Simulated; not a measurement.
# Ag: element swaps in one structure, part 2 of 3

The structure type of Ag is kept and its elements are changed: Ag → Pd. Wanted are volume, gap and formation energy of each.

DFT r2SCAN, scalar-relativistic, plane waves, PAW.

**6. Rough relaxation on the coarse mesh (Pd)**

Contents of input.yaml:

```yaml
crystal:
  lattice:
    - [-1.587958413, 1.587958413, 1.587958413]
    - [1.587958413, -1.587958413, 1.587958413]
    - [1.587958413, 1.587958413, -1.587958413]
  atoms:
    - { symbol: Pd, position: [0.0, 0.0, 0.0] }
basis:
  ecutwfc: 500
kpoints:
  mp_grid: { grid: [8, 8, 8] }
hamiltonian:
  xc: r2scan
scf:
  occupations: { method: gaussian, width: 0.1 }
output:
  forces: true
  stress: true
  eigenvalues: true
relax:
  adjacent_minimum: "off"
  f_tol: 0.05
  max_steps: 60
  cell: { stress_tol: 0.5 }
```

Command:

```console
dft run input.yaml --threads 1 --pin off --max-ram 2560MiB --backend cpu --events-out ev --progress --plain --runs-dir out
```

Output:

```text
Warning: RAYON_NUM_THREADS=1 ignored (pool sized by the plan → 1); use --threads N
Engine: dft, x86_64-unknown-linux-gnu
Pseudopotentials: kind: paw
Pseudopotential: Pd, paw, valence charge 18, recommended cutoff 500 eV (meta_gga), Pd.paw
Functional definition: r2SCAN
  parameter k0 = 0.174
  parameter k1 = 0.065
  parameter a1 = 4.9479
  exchange = r2scan_x(k0 = k0, k1 = k1, a1 = a1)
  correlation = r2scan_c
Crystal: 1 atoms, lattice volume = 16.017 Å³
Basis set: ecut = 500 eV, 381 PW (Γ), exchange–correlation on 96×96×96 points (64 copies of the dense FFT grid, shifted against one another)
Bands: 13, of which v1, the nominal top of the filled ones, is band 9 counted from 1 (8 counted from 0)
Symmetry: 48 space group operations
Space group: Im-3m (ITA 229), of the structure as read, at distance tolerance 2.5e-5 Å
k-points: 29 of 512
Non-local potential: Pd, projectors of the file, l = 0: 2, l = 1: 2, l = 2: 2, l = 3: 1
PAW form: soft (Blöchl's): semilocal exchange-correlation on the pseudo side does not see the compensation charge
PAW frozen core: Pd, regenerated for the run's functional (the file was generated under x = pbe(κ = 0.804, μ = 0.2195149727645171), c = pbe(β = 0.06672455060314922))
PAW one-centre angular grid: Pd, 590 points (default); XC on 160 Gauss nodes
Initial density: superposition of atomic densities (neutral atoms: chi_scale 0, normalization atom), corrected by the library's trained network
Initial wavefunctions: pseudopotential atomic-orbital guess
Functional: x = r2scan, c = r2scan; τ floored in thin density (d = 2e-4 eV/Å³)
SCF iter   1: F=—  HF=-6985.641413 eV  |F-HF|=—  |Δ(HF+E_count)|=         —  Δρ=2.27e-2  dr2=6.79e-2  dr2_τ=1.03e-2  ethr=1.77e-3  ⟨swp⟩=5.2  Hψ=2183  notcnv=0
preconditioner: auto → none  [metal: Δε(μ)=0.032 eV  Ē_g=14.101 eV  σ=0.100 eV  W_gap=0.18  n_scr=0 (ndim 8)  ℏωp=29.3 eV  f_vac=0.000  D(μ)=2.19/eV (n_scr^D=42)]
SCF iter   2: F=—  HF=-6985.656329 eV  |F-HF|=—  |Δ(HF+E_count)|=   1.49e-2  Δρ=1.60e-2  dr2=2.82e-2  dr2_τ=3.31e-3  ethr=3.77e-4  ⟨swp⟩=2.5  Hψ=822  notcnv=0  defer=1
SCF iter   3: F=—  HF=-6985.647966 eV  |F-HF|=—  |Δ(HF+E_count)|=   8.36e-3  Δρ=5.11e-3  dr2=1.09e-3  dr2_τ=7.02e-5  ethr=1.57e-4  ⟨swp⟩=2.1  Hψ=578  notcnv=0  defer=1
SCF iter   4: F=—  HF=-6985.647899 eV  |F-HF|=—  |Δ(HF+E_count)|=   6.68e-5  Δρ=1.83e-3  dr2=5.13e-4  dr2_τ=2.73e-5  ethr=6.07e-6  ⟨swp⟩=2.1  Hψ=622  notcnv=0  defer=1
SCF iter   5: F=—  HF=-6985.647784 eV  |F-HF|=—  |Δ(HF+E_count)|=   1.15e-4  Δρ=3.00e-4  dr2=1.31e-5  dr2_τ=4.60e-7  ethr=2.85e-6  ⟨swp⟩=2.6  Hψ=513  notcnv=0  defer=1
SCF iter   6: F=—  HF=-6985.647781 eV  |F-HF|=—  |Δ(HF+E_count)|=   3.51e-6  Δρ=5.36e-5  dr2=3.80e-7  dr2_τ=1.04e-8  ethr=7.27e-8  ⟨swp⟩=2.7  Hψ=550  notcnv=0  defer=1
SCF iter   7: F=-6985.647781 eV  HF=-6985.647781 eV  |F-HF|=1.12e-8  |Δ(HF+E_count)|=   2.59e-8  Δρ=1.08e-5  dr2=1.70e-8  dr2_τ=9.54e-10  ethr=5.56e-10  ⟨swp⟩=4.9  Hψ=1548  notcnv=0
SCF 1 converged in 7 iterations: F = -6985.647781 eV  dr2 = 1.70e-8
relax step   1: F+E_penalty+E_count = -6985.64778083 eV  Δ(F+E_penalty+E_count) = +0.000e0 eV  max|allowed force component| = 0.000e0 eV/Å  Δτ_max = 0.0000 Å  P = -9.379 GPa  Ω = 16.017 Å³  (7 SCF iters, dr2 threshold 1.00e-7 eV, accepted)
Crystal: 1 atoms, lattice volume = 14.235 Å³
Basis set: ecut = 500 eV, 369 PW (Γ), exchange–correlation on 96×96×96 points (64 copies of the dense FFT grid, shifted against one another)
Initial density: handed on by an earlier stage of this run
Initial wavefunctions: those handed on with the density
iter 1 solved again at ethr=2.13e-4 eV; its pass at ethr=3.10e-3 eV (dr2=3.84e-2 eV) is discarded
SCF iter   1: F=—  HF=-6985.270877 eV  |F-HF|=—  |Δ(HF+E_count)|=         —  Δρ=1.66e-2  dr2=3.85e-2  dr2_τ=3.00e-1  ethr=2.13e-4  ⟨swp⟩=1.0  Hψ=2697  notcnv=0
preconditioner: auto → none  [metal: Δε(μ)=0.049 eV  Ē_g=15.433 eV  σ=0.100 eV  W_gap=0.26  n_scr=0 (ndim 8)  ℏωp=31.1 eV  f_vac=0.000  D(μ)=1.94/eV (n_scr^D=18)]
SCF iter   2: F=—  HF=-6985.657929 eV  |F-HF|=—  |Δ(HF+E_count)|=   3.87e-1  Δρ=1.39e-2  dr2=2.12e-2  dr2_τ=2.12e-3  ethr=2.13e-4  ⟨swp⟩=2.1  Hψ=673  notcnv=0
SCF iter   3: F=—  HF=-6985.651820 eV  |F-HF|=—  |Δ(HF+E_count)|=   6.11e-3  Δρ=4.11e-3  dr2=1.22e-3  dr2_τ=1.32e-4  ethr=1.18e-4  ⟨swp⟩=1.5  Hψ=621  notcnv=0
SCF iter   4: F=—  HF=-6985.651968 eV  |F-HF|=—  |Δ(HF+E_count)|=   1.47e-4  Δρ=1.64e-3  dr2=3.89e-4  dr2_τ=1.19e-5  ethr=6.76e-6  ⟨swp⟩=2.3  Hψ=587  notcnv=0
SCF iter   5: F=—  HF=-6985.651925 eV  |F-HF|=—  |Δ(HF+E_count)|=   4.25e-5  Δρ=8.47e-4  dr2=1.04e-4  dr2_τ=2.53e-6  ethr=2.16e-6  ⟨swp⟩=1.2  Hψ=403  notcnv=0
SCF iter   6: F=—  HF=-6985.651908 eV  |F-HF|=—  |Δ(HF+E_count)|=   1.70e-5  Δρ=3.86e-4  dr2=2.14e-5  dr2_τ=5.84e-7  ethr=5.75e-7  ⟨swp⟩=1.8  Hψ=478  notcnv=0
SCF iter   7: F=—  HF=-6985.651916 eV  |F-HF|=—  |Δ(HF+E_count)|=   7.78e-6  Δρ=8.99e-5  dr2=1.13e-6  dr2_τ=3.48e-8  ethr=1.19e-7  ⟨swp⟩=2.2  Hψ=494  notcnv=0
SCF iter   8: F=—  HF=-6985.651916 eV  |F-HF|=—  |Δ(HF+E_count)|=   1.62e-7  Δρ=3.38e-5  dr2=1.61e-7  dr2_τ=4.82e-9  ethr=6.27e-9  ⟨swp⟩=2.0  Hψ=531  notcnv=0
SCF iter   9: F=-6985.651916 eV  HF=-6985.651916 eV  |F-HF|=1.05e-9  |Δ(HF+E_count)|=   3.00e-8  Δρ=3.46e-6  dr2=1.63e-9  dr2_τ=6.51e-11  ethr=5.56e-10  ⟨swp⟩=4.1  Hψ=1168  notcnv=0
SCF 2 converged in 9 iterations: F = -6985.651916 eV  dr2 = 1.63e-9
relax step   2: F+E_penalty+E_count = -6985.65191593 eV  Δ(F+E_penalty+E_count) = -4.135e-3 eV  max|allowed force component| = 0.000e0 eV/Å  Δτ_max = 0.0000 Å  P = +11.964 GPa  Ω = 14.235 Å³  energy of the carried Pulay correction = +3.293e-3 eV  (9 SCF iters, dr2 threshold 1.00e-7 eV, accepted)
Crystal: 1 atoms, lattice volume = 15.182 Å³
iter 1 solved again at ethr=1.41e-4 eV; its pass at ethr=3.10e-3 eV (dr2=2.54e-2 eV) is discarded
SCF iter   1: F=—  HF=-6985.559466 eV  |F-HF|=—  |Δ(HF+E_count)|=         —  Δρ=1.28e-2  dr2=2.56e-2  dr2_τ=9.47e-2  ethr=1.41e-4  ⟨swp⟩=1.0  Hψ=2801  notcnv=0
preconditioner: auto → none  [metal: Δε(μ)=0.036 eV  Ē_g=14.641 eV  σ=0.100 eV  W_gap=0.20  n_scr=0 (ndim 8)  ℏωp=30.1 eV  f_vac=0.000  D(μ)=2.16/eV (n_scr^D=42)]
SCF iter   2: F=—  HF=-6985.686536 eV  |F-HF|=—  |Δ(HF+E_count)|=   1.27e-1  Δρ=1.45e-2  dr2=2.67e-2  dr2_τ=2.40e-3  ethr=1.41e-4  ⟨swp⟩=2.0  Hψ=696  notcnv=0
SCF iter   3: F=—  HF=-6985.679236 eV  |F-HF|=—  |Δ(HF+E_count)|=   7.30e-3  Δρ=4.92e-3  dr2=2.59e-3  dr2_τ=1.85e-4  ethr=1.41e-4  ⟨swp⟩=1.8  Hψ=553  notcnv=0
SCF iter   4: F=—  HF=-6985.678939 eV  |F-HF|=—  |Δ(HF+E_count)|=   2.97e-4  Δρ=2.58e-3  dr2=1.00e-3  dr2_τ=4.13e-5  ethr=1.44e-5  ⟨swp⟩=2.2  Hψ=590  notcnv=0
SCF iter   5: F=—  HF=-6985.678761 eV  |F-HF|=—  |Δ(HF+E_count)|=   1.78e-4  Δρ=1.42e-3  dr2=3.01e-4  dr2_τ=8.00e-6  ethr=5.55e-6  ⟨swp⟩=1.0  Hψ=384  notcnv=0
SCF iter   6: F=—  HF=-6985.678709 eV  |F-HF|=—  |Δ(HF+E_count)|=   5.16e-5  Δρ=7.72e-4  dr2=8.86e-5  dr2_τ=2.83e-6  ethr=1.67e-6  ⟨swp⟩=1.0  Hψ=376  notcnv=0
SCF iter   7: F=—  HF=-6985.678686 eV  |F-HF|=—  |Δ(HF+E_count)|=   2.36e-5  Δρ=4.36e-4  dr2=2.80e-5  dr2_τ=1.04e-6  ethr=4.92e-7  ⟨swp⟩=1.0  Hψ=376  notcnv=0
SCF iter   8: F=—  HF=-6985.678680 eV  |F-HF|=—  |Δ(HF+E_count)|=   6.21e-6  Δρ=1.50e-4  dr2=3.32e-6  dr2_τ=1.30e-7  ethr=1.56e-7  ⟨swp⟩=2.1  Hψ=505  notcnv=0
SCF iter   9: F=—  HF=-6985.678679 eV  |F-HF|=—  |Δ(HF+E_count)|=   8.01e-7  Δρ=2.93e-5  dr2=1.24e-7  dr2_τ=4.87e-9  ethr=1.84e-8  ⟨swp⟩=2.5  Hψ=525  notcnv=0
SCF iter  10: F=-6985.678679 eV  HF=-6985.678679 eV  |F-HF|=7.28e-12  |Δ(HF+E_count)|=   2.88e-8  Δρ=4.59e-7  dr2=9.18e-12  dr2_τ=8.55e-12  ethr=5.56e-10  ⟨swp⟩=4.1  Hψ=1160  notcnv=0
the search or the solves at the SCF's close seem to have found levels that the self-consistency loop had missed (the run counts 1). By its estimate they hold under 1e-12 electrons; where the run keeps them, the occupations were computed again with them
SCF 3 converged in 10 iterations: F = -6985.678679 eV  dr2 = 9.18e-12
relax step   3: F+E_penalty+E_count = -6985.67867872 eV  Δ(F+E_penalty+E_count) = -2.676e-2 eV  max|allowed force component| = 0.000e0 eV/Å  Δτ_max = 0.0000 Å  P = -1.400 GPa  Ω = 15.182 Å³  energy of the carried Pulay correction = +1.496e-3 eV  (10 SCF iters, dr2 threshold 1.00e-7 eV, accepted)
Crystal: 1 atoms, lattice volume = 15.065 Å³
iter 1 solved again at ethr=1.62e-6 eV; its pass at ethr=3.10e-3 eV (dr2=2.91e-4 eV) is discarded
SCF iter   1: F=—  HF=-6985.677481 eV  |F-HF|=—  |Δ(HF+E_count)|=         —  Δρ=1.44e-3  dr2=3.21e-4  dr2_τ=1.31e-3  ethr=1.62e-6  ⟨swp⟩=2.7  Hψ=2510  notcnv=0
preconditioner: auto → none  [metal: Δε(μ)=0.041 eV  Ē_g=14.735 eV  σ=0.100 eV  W_gap=0.22  n_scr=0 (ndim 8)  ℏωp=30.3 eV  f_vac=0.000  D(μ)=1.98/eV (n_scr^D=18)]
SCF iter   2: F=—  HF=-6985.679505 eV  |F-HF|=—  |Δ(HF+E_count)|=   2.02e-3  Δρ=1.51e-3  dr2=2.86e-4  dr2_τ=2.64e-5  ethr=1.62e-6  ⟨swp⟩=2.1  Hψ=576  notcnv=0
SCF iter   3: F=—  HF=-6985.679421 eV  |F-HF|=—  |Δ(HF+E_count)|=   8.38e-5  Δρ=4.85e-4  dr2=2.39e-5  dr2_τ=1.81e-6  ethr=1.59e-6  ⟨swp⟩=2.4  Hψ=526  notcnv=0
SCF iter   4: F=—  HF=-6985.679422 eV  |F-HF|=—  |Δ(HF+E_count)|=   3.43e-7  Δρ=2.31e-4  dr2=8.13e-6  dr2_τ=3.10e-7  ethr=1.33e-7  ⟨swp⟩=2.2  Hψ=591  notcnv=0
SCF iter   5: F=—  HF=-6985.679420 eV  |F-HF|=—  |Δ(HF+E_count)|=   1.41e-6  Δρ=1.24e-4  dr2=2.33e-6  dr2_τ=6.00e-8  ethr=4.52e-8  ⟨swp⟩=1.0  Hψ=382  notcnv=0
SCF iter   6: F=—  HF=-6985.679420 eV  |F-HF|=—  |Δ(HF+E_count)|=   3.66e-7  Δρ=6.70e-5  dr2=6.72e-7  dr2_τ=2.08e-8  ethr=1.29e-8  ⟨swp⟩=1.0  Hψ=382  notcnv=0
SCF iter   7: F=—  HF=-6985.679420 eV  |F-HF|=—  |Δ(HF+E_count)|=   1.20e-7  Δρ=3.26e-5  dr2=1.57e-7  dr2_τ=5.56e-9  ethr=3.73e-9  ⟨swp⟩=1.1  Hψ=395  notcnv=0
SCF iter   8: F=-6985.679420 eV  HF=-6985.679420 eV  |F-HF|=1.08e-8  |Δ(HF+E_count)|=   3.41e-8  Δρ=1.02e-5  dr2=1.53e-8  dr2_τ=5.37e-10  ethr=5.56e-10  ⟨swp⟩=3.9  Hψ=1117  notcnv=0
SCF 4 converged in 8 iterations: F = -6985.679420 eV  dr2 = 1.53e-8
relax step   4: F+E_penalty+E_count = -6985.67941981 eV  Δ(F+E_penalty+E_count) = -7.411e-4 eV  max|allowed force component| = 0.000e0 eV/Å  Δτ_max = 0.0000 Å  P = -0.024 GPa  Ω = 15.065 Å³  energy of the carried Pulay correction = +1.713e-3 eV  (8 SCF iters, dr2 threshold 1.00e-7 eV, accepted)
Basis set: ecut = 500 eV, 381 PW (Γ), exchange–correlation on 80×80×80 points (64 copies of the dense FFT grid, shifted against one another)
Initial wavefunctions: pseudopotential atomic-orbital guess (no wavefunctions were taken with the density)
iter 1 solved again at ethr=3.52e-8 eV; its pass at ethr=3.10e-3 eV (dr2=6.33e-6 eV) is discarded
SCF iter   1: F=—  HF=-6985.677915 eV  |F-HF|=—  |Δ(HF+E_count)|=         —  Δρ=3.12e-4  dr2=1.88e-6  dr2_τ=1.34e-5  ethr=3.52e-8  ⟨swp⟩=2.5  Hψ=3066  notcnv=0
preconditioner: auto → none  [metal: Δε(μ)=0.040 eV  Ē_g=14.733 eV  σ=0.100 eV  W_gap=0.22  n_scr=0 (ndim 8)  ℏωp=30.3 eV  f_vac=0.000  D(μ)=1.98/eV (n_scr^D=18)]
SCF iter   2: F=—  HF=-6985.677914 eV  |F-HF|=—  |Δ(HF+E_count)|=   7.56e-7  Δρ=1.53e-4  dr2=5.35e-7  dr2_τ=5.70e-7  ethr=1.05e-8  ⟨swp⟩=2.2  Hψ=542  notcnv=0
SCF iter   3: F=—  HF=-6985.677915 eV  |F-HF|=—  |Δ(HF+E_count)|=   9.11e-7  Δρ=5.46e-5  dr2=3.91e-7  dr2_τ=4.02e-8  ethr=2.97e-9  ⟨swp⟩=2.0  Hψ=521  notcnv=0
SCF iter   4: F=—  HF=-6985.677915 eV  |F-HF|=—  |Δ(HF+E_count)|=   1.00e-7  Δρ=8.66e-6  dr2=2.60e-9  dr2_τ=2.56e-9  ethr=2.17e-9  ⟨swp⟩=2.1  Hψ=521  notcnv=0
SCF iter   5: F=-6985.677915 eV  HF=-6985.677915 eV  |F-HF|=6.78e-10  |Δ(HF+E_count)|=   6.47e-9  Δρ=4.52e-7  dr2=6.78e-12  dr2_τ=5.90e-11  ethr=5.56e-12  ⟨swp⟩=4.0  Hψ=1169  notcnv=0
SCF 5 converged in 5 iterations: F = -6985.677915 eV  dr2 = 6.78e-12
relax step   5: F+E_penalty+E_count = -6985.67791463 eV  Δ(F+E_penalty+E_count) = +1.505e-3 eV  max|allowed force component| = 0.000e0 eV/Å  Δτ_max = 0.0000 Å  P = -0.084 GPa  Ω = 15.065 Å³  stress off target by 8.40e-2 GPa  SCF on the basis re-selected at this cell (its energy is not comparable with the rows above)  (5 SCF iters)
basis re-selected at this cell: Δ(F+E_penalty+E_count) = +1.505e-3 eV, ΔP = -0.060 GPa vs the last step (what re-selecting the basis moved, of the pressure what is left beyond the Pulay correction that the steps carried, after the strain that the cell walked since its last selection, with what the two solves' SCF thresholds leave and, on support functions, any second-order correction that the steps lacked; it is no measure of the basis error at this ecutwfc). The dense FFT grid was sized anew with the basis: this SCF ran on 20×20×20 points, the steps before it on 24×24×24, so part of this shift can come from that change (see relax.cell in the input reference). This SCF's stress stands 8.40e-2 GPa from its target on what of the cell is left free (relax.cell.stress_tol is 5.00e-1 GPa) and its largest allowed force component is 0.00e0 eV/Å (relax.f_tol is 5.00e-2 eV/Å): within both
SCF converged after 5 iterations
Free energy (F): -6985.677915 eV
Harris-Foulkes:  -6985.677915 eV  (|F-HF|=6.78e-10)
Internal energy: -6985.668029 eV  (E = F + TS)
E sigma→0 (E₀):  -6985.672972 eV
Entropy (-TS):   -0.009886 eV (-9.886 meV/atom)
Fermi energy:    19.014139 eV
--- Per-component energies (eV) ---
  E_band       = -162.449009
  E_kinetic    = 515.426550
  E_local      = -1783.200512  (includes V_loc(G=0)·N_el)
  E_nonlocal   = 217.914365
  E_hartree    = 725.295567
  E_xc         = -160.166615
  E_vxc        = -232.234339  (∫ρ·V_xc dr)
  E_paw        = -3772.266485  (= ΣΔE_a)
  E_vpaw       = -348.004319  (= ΣTr[D̂ρ^β])
  E_aug_tail   = 0.000112  (compensation charges beyond the density's cutoff)
  E_vtau       = 17.057948  (kinetic-family band-sum trace: ∫τ·v_τ [+ j·A + Jᵃ·Aᵃ] dr)
  E_ewald      = -2728.218924
  E_core_change = -0.452087  (= ΣΔE_core)
  E_smearing   = -0.009886  (= −TS)
  E_closure    = -0.000000  (closes the sum)
  Σ components = -6985.677915   (vs F -6985.677915, Δ=0.00e0)
--- Forces (eV/Å), atoms counted from 1 ---
  atom   1  Pd    -0.00000000     0.00000000     0.00000000
  max |Σ_I F_I| component: 1.48e-31 eV/Å
--- Stress (GPa, compression-positive) ---
       -0.083983       0.000000       0.000000
       -0.000000      -0.083983      -0.000000
        0.000000       0.000000      -0.083983
  P = ⅓ Tr σ = -0.0840 GPa (-0.840 kbar)
--- Band table (eV; the first three rows and the last of 29) ---
  k-point 0: bands = ["-67.2942", "-31.9687", "-31.9687", "-31.9687", "12.0957", "16.0974", "16.0974", "16.0974", "18.0290", "18.0290", "39.0541", "39.0541", "39.0541"]
  k-point 1: bands = ["-67.2857", "-32.0297", "-31.9897", "-31.9683", "12.6860", "15.9056", "16.1076", "16.5190", "17.8358", "18.0454", "38.5074", "39.0053", "39.7562"]
  k-point 2: bands = ["-67.2653", "-32.1756", "-32.0404", "-31.9676", "13.8651", "15.4692", "16.4665", "17.6462", "17.7171", "18.1084", "35.0835", "37.5070", "41.5020"]
  k-point 28: bands = ["-67.1919", "-32.2713", "-32.2713", "-32.2713", "13.8059", "13.8059", "19.2640", "19.2640", "19.2640", "28.8106", "28.8106", "28.8106", "37.1960"]
--- Relaxed structure (4 steps of the walk, 4 accepted, 1 SCFs on fresh bases) ---
  F+E_penalty+E_count = -6985.67791463 eV   max|allowed force component| = 0.000e0 eV/Å   (the final SCF, on the basis selected at the relaxed cell)
  cell:  # Å, volume = 15.0648 Å³
    - [-1.5558492586387707, 1.5558492586387707, 1.5558492586387707]
    - [1.5558492586387707, -1.5558492586387707, 1.5558492586387707]
    - [1.5558492586387707, 1.5558492586387707, -1.5558492586387707]
  atoms:
    - { symbol: Pd, position: [0.0, 0.0, 0.0] }
```

Run time: 29 s. Hardware: 1 thread of Intel Xeon at 2.50GHz (Skylake/Cascade Lake), shared host; peak memory 0.35 GiB.

Step by step:

```csv
step,E - E(step 1) (eV/cell),largest force component (eV/Å),pressure (GPa),volume (Å³)
1,0.0000,0.0000,-9.38,16.02
2,-0.0041,0.0000,11.96,14.24
3,-0.0309,0.0000,-1.40,15.18
4,-0.0316,0.0000,-0.02,15.06
5,-0.0301,0.0000,-0.08,15.06
```

Step 1 is the start. Step 5 repeats the geometry before it on a plane-wave basis chosen anew for that cell, so its energy need not be comparable with the rows above.

Lengths and angles in the start's conventional setting:

|  | before | after | change |
| --- | --- | --- | --- |
| a (Å) | 3.176 | 3.112 | -2.0 % |
| b (Å) | 3.176 | 3.112 | -2.0 % |
| c (Å) | 3.176 | 3.112 | -2.0 % |
| volume (Å³/atom) | 16.02 | 15.06 | -5.9 % |
| shortest distance (Å) | 2.750 | 2.695 | -2.0 % |
| space group (0.01 Å) | Im-3m | Im-3m | same |

The run keeps the 48 symmetry operations of the start, so it could not have lowered the symmetry.

(Part 2 of 3 ends here.)
